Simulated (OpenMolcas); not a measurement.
**Os³⁺ among point charges: CASSCF and CASPT2 levels and susceptibility**

Aim: the splitting of the states of Os³⁺ in the field of 6 point charges, its lowest levels with spin-orbit coupling and its magnetic susceptibility.

The numbers are computed with OpenMolcas 26.06 (state-averaged CASSCF and CASPT2, spin-orbit coupling by RASSI with atomic mean-field integrals), except any that are marked as measured or tabulated.

## 1. The atom as given

| Property | Result |
| --- | --- |
| Species | Os³⁺ (osmium, Z = 76, 73 electrons) |
| Basis | ANO-RCC-VDZP [7s6p4d2f1g], 68 functions |
| Scalar Hamiltonian | DKH2, point nucleus |
| Inactive shells | 1s 2s 2p 3s 3p 3d 4s 4p 4d 4f 5s 5p |
| Active space | 5 electrons in 5 orbitals (5d) |
| Some configurations of this space | 5d5 |
| Orbitals | optimised for each spin and parity, averaged over all roots |

The outer shells:

5d5
```
5d [↑ ][↑ ][↑ ][↑ ][↑ ]
```

The ion sits among 6 point charges of -0.85 e arranged as an octahedron (Oh), 2.11 Å from the ion.

Each step is its own input file, run in one work folder so that later steps find the files of earlier ones. Labels, J, g values, rates, χT and fits are worked out afterwards by a script from the matrices that RASSI stores. The input lists half of the charges; inversion (Group=XYZ) makes the rest.

## 2. GATEWAY and SEWARD: basis and integrals

a.inp

```
&GATEWAY
Coord
1

Os 0.0 0.0 0.0
Basis=ANO-RCC-VDZP
Group=XYZ
NoMove
AngMom=0.0 0.0 0.0
AMFI
XField
3 Angstrom 0
2.110000 0.000000 0.000000 -0.850000
0.000000 2.110000 0.000000 -0.850000
0.000000 0.000000 2.110000 -0.850000
&SEWARD
```

Command:

```bash
$ OMP_NUM_THREADS=1 MOLCAS_MEM=1689 MOLCAS_PROJECT=a pymolcas a.inp > a.log
```

Log:

```text
Basis set label: OS.ANO-RCC...7S6P4D2F1G.

      Electronic valence basis set:
      ------------------
      Associated Effective Charge  76.000000 au
      Associated Actual Charge     76.000000 au
      Nuclear Model: Point charge

      Shell  nPrim  nBasis  Cartesian Spherical Contaminant
         s      24       7        X
         p      21       6        X
         d      15       4                 X
         f      11       2                 X
         g       4       1                 X
                  Relativistic Douglas-Kroll-Hess integrals:
                    - DKH order of Hamiltonian: 2
                    - DKH order of Properties : 0
                  Atomic mean-field integrals
```

## 3. Reference wave functions, sextets of even parity, 1 root

a.inp

```
&RASSCF
FileOrb=start.orb
Symmetry=1
Spin=6
nActEl=5 0 0
Inactive=15 19
Ras2=5 0
CIRoot=1 1 1
SDav=1
CIMx=300
Iter=120 100
PrWF=0.3
OrbListing=Nothing
MaxOrb=0
>>> COPY $Project.JobIph JOB001
```

start.orb holds the contracted functions of the basis, ordered by shell, or the orbitals of the step before.

Log, shortened:

```text
[...]
      Number of active orbitals                  5
[...]
      Spin quantum number                      2.5
[...]
      Active orbitals                            5   0
[...]
      Number of CSFs                             1
      Number of root(s) required                 1
[...]
      Convergence after  9 iterations
[...]
      Natural orbitals and occupation numbers for root  1
      sym 1:   1.000000   1.000000   1.000000   1.000000   1.000000
::    RASSCF root number  1 Total energy: -17239.65719312
```

## 4. Reference wave functions, quartets of even parity, 24 roots

a.inp

```
&RASSCF
FileOrb=start.orb
Symmetry=1
Spin=4
nActEl=5 0 0
Inactive=15 19
Ras2=5 0
CIRoot=24 24 1
SDav=24
CIMx=300
Iter=120 100
PrWF=0.3
OrbListing=Nothing
MaxOrb=0
>>> COPY $Project.JobIph JOB002
```

Log, shortened:

```text
[...]
      Number of active orbitals                  5
[...]
      Spin quantum number                      1.5
[...]
      Active orbitals                            5   0
[...]
      Number of CSFs                            24
      Number of root(s) required                24
[...]
      Convergence after  7 iterations
[...]
      Natural orbitals and occupation numbers for root  1
      sym 1:   0.309620   0.805768   1.192441   1.012110   1.680060
      Natural orbitals and occupation numbers for root  2
      sym 1:   1.015597   0.192965   1.063994   1.802726   0.924719
      Natural orbitals and occupation numbers for root  3
      sym 1:   1.223307   1.650901   0.338103   1.010549   0.777139
::    RASSCF root number  1 Total energy: -17239.55724193
::    RASSCF root number  2 Total energy: -17239.55724193
::    RASSCF root number  3 Total energy: -17239.55724193
[...]
::    RASSCF root number 21 Total energy: -17239.46629401
::    RASSCF root number 22 Total energy: -17239.46053303
::    RASSCF root number 23 Total energy: -17239.46053303
::    RASSCF root number 24 Total energy: -17239.46053303
```

## 5. CASSCF: doublets of even parity, 75 roots

a.inp

```
&RASSCF
FileOrb=start.orb
Symmetry=1
Spin=2
nActEl=5 0 0
Inactive=15 19
Ras2=5 0
CIRoot=75 75 1
SDav=75
CIMx=300
Iter=120 100
PrWF=0.3
OrbListing=Nothing
MaxOrb=0
>>> COPY $Project.JobIph JOB003
```

Log, shortened:

```text
[...]
      Number of active orbitals                  5
[...]
      Spin quantum number                      0.5
[...]
      Active orbitals                            5   0
[...]
      Number of CSFs                            75
      Number of root(s) required                75
[...]
      Convergence after  7 iterations
[...]
      Natural orbitals and occupation numbers for root  1
      sym 1:   0.254393   1.768109   0.119040   1.768050   1.090408
      Natural orbitals and occupation numbers for root  2
      sym 1:   1.802825   0.136679   1.038443   1.820047   0.202006
      Natural orbitals and occupation numbers for root  3
      sym 1:   0.136658   1.820002   0.202065   1.038501   1.802774
::    RASSCF root number  1 Total energy: -17239.51644941
::    RASSCF root number  2 Total energy: -17239.51644941
::    RASSCF root number  3 Total energy: -17239.51644941
[...]
::    RASSCF root number 27 Total energy: -17239.45981417
::    RASSCF root number 28 Total energy: -17239.45981417
::    RASSCF root number 29 Total energy: -17239.45868704
::    RASSCF root number 30 Total energy: -17239.45868704
```

## 6. State interaction with spin-orbit coupling

a.inp

```
&RASSI
NrOfJobIphs=3 1 24 75
1
1 2 3 4 5 6 7 8 9 10 11 12 13 14 15 16 17 18 19 20 21 22 23 24
1 2 3 4 5 6 7 8 9 10 11 12 13 14 15 16 17 18 19 20 21 22 23 24 25 26 27
28 29 30 31 32 33 34 35 36 37 38 39 40 41 42 43 44 45 46 47 48 49 50 51
52 53 54 55 56 57 58 59 60 61 62 63 64 65 66 67 68 69 70 71 72 73 74 75
IphNames
JOB001
JOB002
JOB003
EJob
SpinOrbit
DIPRint=1.0
SOCoupling=1000.0
Subsets=2
Property=9
'ANGMOM' 1 'ANGMOM' 2 'ANGMOM' 3 'MLTPL  1' 1 'MLTPL  1' 2 'MLTPL  1' 3
'AMFI' 1 'AMFI' 2 'AMFI' 3
SOProperty=3
'ANGMOM' 1 'ANGMOM' 2 'ANGMOM' 3
```

Log:

```text
SPIN-FREE ENERGIES:
  (Shifted by EMIN (a.u.) =     -17239.6571931197)

 SF State       Relative EMIN(au)   Rel lowest level(eV)    D:o, cm**(-1)      L_eff

     1             0.0000000000        0.0000000000              0.0000         0.0
     2             0.0999511914        2.7198104756          21936.7509         3.4
     3             0.0999511914        2.7198104756          21936.7509         3.4
     4             0.0999511914        2.7198104756          21936.7509         3.4
     5             0.1099920827        2.9930370476          24140.4718         3.9
     6             0.1099920827        2.9930370476          24140.4718         3.9
     7             0.1099920827        2.9930370476          24140.4718         3.9
     8             0.1133841625        3.0853402404          24884.9473         4.0
     9             0.1133841625        3.0853402404          24884.9473         4.0
    10             0.1137289433        3.0947222044          24960.6179         4.0
    11             0.1344242026        3.6578688982          29502.7023         2.1
    12             0.1344242026        3.6578688982          29502.7023         2.1
    13             0.1344242026        3.6578688982          29502.7023         2.1
    14             0.1399783315        3.8090044438          30721.6927         2.0
    15             0.1399783315        3.8090044438          30721.6927         2.0
    26             0.1407437074        3.8298313833          30889.6733         5.1
    27             0.1407437074        3.8298313833          30889.6733         5.1
    28             0.1407437074        3.8298313833          30889.6733         5.1
    16             0.1446399361        3.9358531687          31744.7967         2.2
    17             0.1446399361        3.9358531687          31744.7967         2.2
    18             0.1446399361        3.9358531687          31744.7967         2.2
    29             0.1509795454        4.1083627250          33136.1801         5.4
    30             0.1525083948        4.1499648375          33471.7237         5.7
    31             0.1525083948        4.1499648375          33471.7237         5.7
    32             0.1525083948        4.1499648375          33471.7237         5.7
    33             0.1551731665        4.2224769677          34056.5735         5.6
    34             0.1551731665        4.2224769677          34056.5735         5.6
    35             0.1551731665        4.2224769677          34056.5735         5.6
    36             0.1586026252        4.3157972942          34809.2527         5.8
    37             0.1586026252        4.3157972942          34809.2527         5.8
    38             0.1626654977        4.4263536856          35700.9501         6.0
    39             0.1729880106        4.7072435736          37966.4799         4.2
    40             0.1729880106        4.7072435736          37966.4799         4.2
    41             0.1729880106        4.7072435736          37966.4799         4.2
    42             0.1766677580        4.8073746005          38774.0911         3.3
    43             0.1766677580        4.8073746005          38774.0911         3.3
    44             0.1824360962        4.9643390797          40040.0950         3.7
    45             0.1824360962        4.9643390797          40040.0950         3.7
    46             0.1824360962        4.9643390797          40040.0950         3.7
    19             0.1885839853        5.1316316642          41389.4007         3.0
Eigenvalues of complex Hamiltonian:
   -----------------------------------
  (Shifted by EMIN (a.u.) =     -17239.6571931197)

 SO State       Relative EMIN(au)   Rel lowest level(eV)    D:o, cm**(-1)     J-value

     1            -0.0144529958        0.0000000000              0.0000         2.0
     2            -0.0144529958        0.0000000000              0.0000         2.0
     3            -0.0141858833        0.0072685026             58.6244         2.0
     4            -0.0141858833        0.0072685026             58.6244         1.9
     5            -0.0141858833        0.0072685026             58.6244         2.3
     6            -0.0141858833        0.0072685026             58.6244         1.7
     7             0.0612077688        2.0588342895          16605.6184         2.3
     8             0.0612077688        2.0588342895          16605.6184         2.3
     9             0.0748734343        2.4306959924          19604.8853         2.3
    10             0.0748734343        2.4306959924          19604.8853         2.3
    11             0.0748734343        2.4306959924          19604.8853         2.3
    12             0.0748734343        2.4306959924          19604.8853         2.2
    13             0.0853194848        2.7149475073          21897.5284         3.4
    14             0.0853194848        2.7149475074          21897.5284         3.3
    15             0.0853194848        2.7149475073          21897.5284         2.4
    16             0.0853194848        2.7149475073          21897.5284         2.5
    17             0.0888561046        2.8111838341          22673.7267         2.8
    18             0.0888561046        2.8111838341          22673.7267         2.8
    19             0.0902862311        2.8500995587          22987.6032         2.5
    20             0.0902862311        2.8500995587          22987.6032         2.5
    21             0.0913681854        2.8795410363          23225.0647         3.0
    22             0.0913681854        2.8795410363          23225.0647         3.0
    23             0.0913681854        2.8795410363          23225.0647         3.0
    24             0.0913681854        2.8795410364          23225.0647         3.0
    25             0.0956337333        2.9956125066          24161.2443         3.4
    26             0.0956337333        2.9956125066          24161.2443         3.4
    27             0.0956337333        2.9956125068          24161.2443         3.7
    28             0.0956337333        2.9956125068          24161.2443         3.7
    29             0.0979911975        3.0597623762          24678.6479         4.0
    30             0.0979911975        3.0597623762          24678.6479         4.0
    31             0.0987058934        3.0792102407          24835.5055         4.1
    32             0.0987058934        3.0792102407          24835.5055         4.1
    33             0.1004009136        3.1253340900          25207.5194         3.9
    34             0.1004009136        3.1253340899          25207.5194         4.2
    35             0.1004009136        3.1253340900          25207.5194         3.9
    36             0.1004009136        3.1253340899          25207.5194         4.2
    37             0.1023442600        3.1782152401          25634.0347         3.4
    38             0.1023442600        3.1782152401          25634.0347         3.4
    39             0.1041686615        3.2278597339          26034.4445         3.9
    40             0.1041686615        3.2278597338          26034.4445         3.1
    41             0.1041686615        3.2278597338          26034.4445         3.2
Weights of the five most important spin-orbit-free states for each spin-orbit state.

 SO State  Total energy (au)           Spin-free states, spin, and weights
 -------------------------------------------------------------------------------------------------------
    1        -0.014453       1 2.5  0.8785   16 1.5  0.0185   18 1.5  0.0185   17 1.5  0.0185    3 1.5  0.0167
    2        -0.014453       1 2.5  0.8785   16 1.5  0.0185   17 1.5  0.0185   18 1.5  0.0185    4 1.5  0.0167
    3        -0.014186       1 2.5  0.8867   17 1.5  0.0283    3 1.5  0.0199   16 1.5  0.0196    2 1.5  0.0152
    4        -0.014186       1 2.5  0.8867   18 1.5  0.0328    4 1.5  0.0212   16 1.5  0.0164    2 1.5  0.0149
    5        -0.014186       1 2.5  0.8867   16 1.5  0.0287   18 1.5  0.0208    4 1.5  0.0186    2 1.5  0.0185
    6        -0.014186       1 2.5  0.8867   17 1.5  0.0317    3 1.5  0.0239   18 1.5  0.0137   16 1.5  0.0125
    7         0.061208       4 1.5  0.1031    2 1.5  0.1031    3 1.5  0.1031   26 0.5  0.0559   27 0.5  0.0559
    8         0.061208       4 1.5  0.1031    2 1.5  0.1031    3 1.5  0.1031   26 0.5  0.0559   27 0.5  0.0559
    9         0.074873       4 1.5  0.1662    2 1.5  0.0957    3 1.5  0.0884   11 1.5  0.0717   43 0.5  0.0506
   10         0.074873       4 1.5  0.1362    2 1.5  0.1195    3 1.5  0.0946   11 1.5  0.0785   43 0.5  0.0539
   11         0.074873       3 1.5  0.1389    2 1.5  0.1141    4 1.5  0.0973   12 1.5  0.0795   42 0.5  0.0539
   12         0.074873       3 1.5  0.1451    2 1.5  0.1378    4 1.5  0.0674   12 1.5  0.0628   13 1.5  0.0613
```

These steps took 18 s in all on 1 thread of AMD EPYC 9R45 (Zen 5), shared host.

States without spin-orbit coupling:

```tsv
state	degeneracy	E (cm-1)	free-ion L (%)
6A1	1	0	S (100)
4T1	3	21937	G (71)
4T2	3	24140	G (95)
4E	2	24885	G (100)
4A1	1	24961	G (100)
4T2	3	29503	D (91)
4E	2	30722	D (100)
2T2	3	30890	I (55)
4T1	3	31745	P (72)
2A2	1	33136	I (75)
2T1	3	33472	I (80)
2T2	3	34057	I (79)
2E	2	34809	I (89)
2A1	1	35701	I (100)
2T2	3	37966	D (42)
2E	2	38774	D (69)
2T1	3	40040	F (59)
4T1	3	41389	F (97)
2T2	3	41862	G (40)
4A2	1	41898	F (100)
2A2	1	43043	F (77)
4T2	3	43162	F (89)
2T1	3	43320	H (74)
2E	2	43567	G (67)
```

With spin-orbit coupling:

| E (cm-1) | Degeneracy | Label | 2S+1 | g |
| --- | --- | --- | --- | --- |
| 0.0 | 2 | Γ7 | 6 | 3.25 3.25 3.25 |
| 58.6 | 4 | Γ8 | 6 |  |
| 16606 | 2 | Γ7 | 4 | 2.06 2.06 2.06 |
| 19605 | 4 | Γ8 | 4 |  |
| 21898 | 4 | Γ8 | 4 |  |
| 22674 | 2 | Γ7 | 4 | 2.50 2.50 2.50 |
| 22988 | 2 | Γ6 | 4 | 0.42 0.42 0.42 |
| 23225 | 4 | Γ8 | 4 |  |
| 24161 | 4 | Γ8 | 4 |  |
| 24679 | 2 | Γ7 | 4 | 3.13 3.13 3.13 |
| 24836 | 2 | Γ6 | 4 | 3.12 3.12 3.12 |
| 25208 | 4 | Γ8 | 4 |  |
| 25634 | 2 | Γ6 | 4 | 0.17 0.17 0.17 |
| 26034 | 4 | Γ8 | 4 |  |
| 26681 | 4 | Γ8 | 4 |  |
| 27447 | 4 | Γ8 | 4 |  |
| 28149 | 2 | Γ7 | 4 | 2.01 2.01 2.01 |
| 29680 | 2 | Γ6 | 4 | 2.97 2.97 2.97 |
| 30712 | 2 | Γ6 | 4 | 1.48 1.48 1.48 |
| 30928 | 4 | Γ8 | 4 |  |
| 32004 | 2 | Γ7 | 4 | 2.20 2.20 2.20 |
| 32194 | 2 | Γ7 | 4 | 2.91 2.91 2.91 |
| 33252 | 4 | Γ8 | 2 |  |
| 33531 | 4 | Γ8 | 4 |  |

The table of states holds 24 of 43 computed; the rest, higher up, is left out. Principal g values are given for doublets only; a zero marks a field direction without first-order Zeeman splitting.

Powder χT (cm³ K/mol): 1.14 at 2 K, 1.36 at 5 K, 1.74 at 10 K, 2.47 at 20 K, 3.65 at 50 K, 4.02 at 100 K, 4.10 at 150 K, 4.13 at 200 K, 4.14 at 250 K, 4.15 at 300 K.

A ligand-field fit to the states below 45000 cm-1 gives 10Dq = 4933 cm-1, B = 820 cm-1 and C = 3316 cm-1 (C/B = 4.05), with a deviation of 93 cm-1.

[end of part 1 of 2]
